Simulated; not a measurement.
This script drives the program, Python API.

`vcrelax_ticlo.py`
```python
"""Variable-cell relaxation of TiClO."""

import argparse

import dft as az
from ase import Atoms
from ase.io import write
import numpy as np

parser = argparse.ArgumentParser(description="Variable-cell relaxation of TiClO.")
parser.add_argument("--kgrid", type=int, nargs=3, required=True, help="k-point sampling")
parser.add_argument("--filling", required=True, help="how the bands are filled")
parser.add_argument("--cutoff-ev", type=float, required=True, help="plane-wave cutoff (eV)")
parser.add_argument("--functional", required=True, help="exchange-correlation functional")
parser.add_argument("--fmax", type=float, required=True, help="force threshold (eV/A)")
args = parser.parse_args()

def edges_and_angles(cell):
    cell = np.asarray(cell)
    a, b, c = np.linalg.norm(cell, axis=1)
    cosines = cell[1] @ cell[2] / (b * c), cell[0] @ cell[2] / (a * c), cell[0] @ cell[1] / (a * b)
    return (a, b, c, *np.degrees(np.arccos(cosines)))


def main() -> None:
    ticlo = (
        az.Lattice.orthorhombic(3.38, 3.79, 8.03)
        .space_group(59, hermann_mauguin="Pmmn", origin_choice=1)
        .atom("Ti", (0.0, 0.5, 0.122))
        .atom("Cl", (0.5, 0.5, 0.32))
        .atom("O", (0.5, 0.5, 0.935))
    )

    # a pressure is positive in compression
    calc = (
        ticlo.calculation()
        .kpoints(*args.kgrid)
        .occupations(args.filling)
        .basis(args.cutoff_ev)
        .functional(args.functional)
        .relax(force_tolerance=args.fmax, pressure=30, stress_tolerance=0.01)
        .band_table()
    )
    steps = []


    def collect(event):
        if event["event"] == "relax_step":
            steps.append(event["data"])


    out = calc.session().plan().execute(on_event=collect)
    data = out.report
    print("step   energy (eV)     max comp. (eV/A)   P (GPa)  SCF")
    for s in steps:
        print(f"{s['step']:4d} {s['lagrangian_ev']:15.5f} {s['allowed_force_max_ev_ang']:12.4f} {s['pressure_gpa']:10.3f} {s['n_scf']:5d}")

    first, last = steps[0], steps[-1]
    symbols = [site.symbol for site in out.lattice.sites]
    print(f"energy gained {first['lagrangian_ev'] - last['lagrangian_ev']:.4f} eV in {len(steps) - 1} steps")
    for label, vectors in (("before", first["cell_ang"]), ("after", out.lattice.cell_ang)):
        print(label, "a b c (A) {:.4f} {:.4f} {:.4f}  angles {:.2f} {:.2f} {:.2f}".format(*edges_and_angles(vectors)), f" V = {abs(np.linalg.det(vectors)):.3f} A^3")
    print("final stress xx yy zz (GPa, compression positive):", np.round(np.diag(data["stress_gpa"]), 3) + 0.0)

    relaxed = Atoms(symbols, positions=[site.position_ang for site in out.lattice.sites], cell=out.lattice.cell_ang, pbc=True)
    write("relaxed.vasp", relaxed, format="vasp")

    change = np.array(last["positions_ang"]) @ np.linalg.inv(last["cell_ang"]) - np.array(first["positions_ang"]) @ np.linalg.inv(first["cell_ang"])
    moved = np.linalg.norm(change @ np.array(last["cell_ang"]), axis=1)
    print("displacement within the cell, strain taken out (A):", " ".join(f"{s}:{d:.3f}" for s, d in zip(symbols, moved)))

    print(f"free energy      {data['free_energy_ev']:.5f} eV")
    print(f"per atom         {data['free_energy_ev'] / len(out.lattice.sites):.5f} eV")
    print(f"SCF iterations   {data['n_iterations']}  (converged: {data['converged']})")

    edges = data.get("band_edges_ev")
    if edges:
        print(f"band edges on the mesh: {edges[0]:.3f} and {edges[1]:.3f} eV, gap {edges[1] - edges[0]:.3f} eV")
    else:
        print("no band edges reported (a metal, or a gap too narrow for this smearing); Fermi level", round(data["fermi_energy_ev"], 3), "eV")


if __name__ == "__main__":
    main()
```

It is started by `python vcrelax_ticlo.py --kgrid 8 7 3 --filling fermi_dirac --cutoff-ev 470.0 --functional PBE --fmax 0.05`. How long does it take on 1 thread of Arm Neoverse V2, with other jobs on the host, and how much memory does it need?

It took about 2.7 min, with a peak of 0.57 GiB, for 1 run of the engine.

Running `python vcrelax_ticlo.py --kgrid 8 7 3 --filling fermi_dirac --cutoff-ev 470.0 --functional PBE --fmax 0.05` prints:
```text
step   energy (eV)     max comp. (eV/A)   P (GPa)  SCF
   1     -8301.71340       1.6601      2.400     7
   2     -8301.54416       1.3202     13.491     7
   3     -8300.95593       0.9618     25.005     7
   4     -8300.41021       0.5510     30.301     8
   5     -8300.10488       0.5368     32.156     7
   6     -8300.12242       0.7730     31.307     7
   7     -8300.10844       1.1965     30.865     7
   8     -8300.24141       0.2928     31.369     8
   9     -8300.39126       0.0637     30.015     7
  10     -8300.35527       0.0278     29.952     6
  11     -8300.34877       0.0161     30.070     6
  12     -8300.35276       0.0028     29.992     6
  13     -8300.35280       0.0003     30.000     6
  14     -8300.34955       0.0003     29.986     8
  15     -8300.34753       0.0002     30.003     6
  16     -8300.34753       0.0002     30.003     9
energy gained -1.3659 eV in 15 steps
before a b c (A) 3.3800 3.7900 8.0300  angles 90.00 90.00 90.00  V = 102.866 A^3
after a b c (A) 3.0781 3.8922 6.0627  angles 90.00 90.00 90.00  V = 72.635 A^3
final stress xx yy zz (GPa, compression positive): [30.002 30.004 30.003]
displacement within the cell, strain taken out (A): Ti:0.106 Ti:0.106 Cl:0.391 Cl:0.391 O:0.287 O:0.287
free energy      -8300.34753 eV
per atom         -1383.39125 eV
SCF iterations   9  (converged: True)
no band edges reported (a metal, or a gap too narrow for this smearing); Fermi level 12.59 eV
```

`relaxed.vasp`, as written:
```text
Ti Cl O
 1.0000000000000000
     3.0781089112276381   -0.0000000000000000   -0.0000000000000000
     0.0000000000000002    3.8922156555009355   -0.0000000000000001
     0.0000000000000004    0.0000000000000002    6.0626916651132126
 Ti  Cl  O
   2   2   2
Cartesian
  0.0000000000000001  1.9461078277504678  0.6332278924181954
  1.5390544556138195  0.0000000000000002  5.4294637726950166
  1.5390544556138195  1.9461078277504680  2.3309417982628582
  0.0000000000000002  0.0000000000000001  3.7317498668503544
  1.5390544556138195  1.9461078277504680  5.3813323091772620
  0.0000000000000000  0.0000000000000001  0.6813593559359515
```

Notes:
- Absolute energies stand on the zero of these potentials, so only differences at equal settings mean something.
- The run is spin-unpolarised.
- Part of the cell is held or a pressure is applied, so the end point needn't be the zero-pressure lattice.
- At a fixed pressure a relaxation lowers the enthalpy F + PV, while F alone can rise.
- The mesh is modest for a metal, so energies can be off by several to tens of meV an atom and pressures by half a GPa or more; differences at equal mesh fare better.
- An absolute Fermi energy rests on an arbitrary zero of the periodic potential and has no direct meaning.
- Energies along a relaxation are free energies. Rows at an unchanged volume are solved on a plane-wave basis chosen afresh for that cell, so the energy can jump there; the script counts such rows among its steps.
- Symmetry holds the cell in this phase, whether or not it is the stable one at this pressure.
- The starting cell is as deposited in a crystallographic database; the results hold for this polymorph, which needn't be the stable one.
- Levels are Kohn-Sham eigenvalues on this mesh.
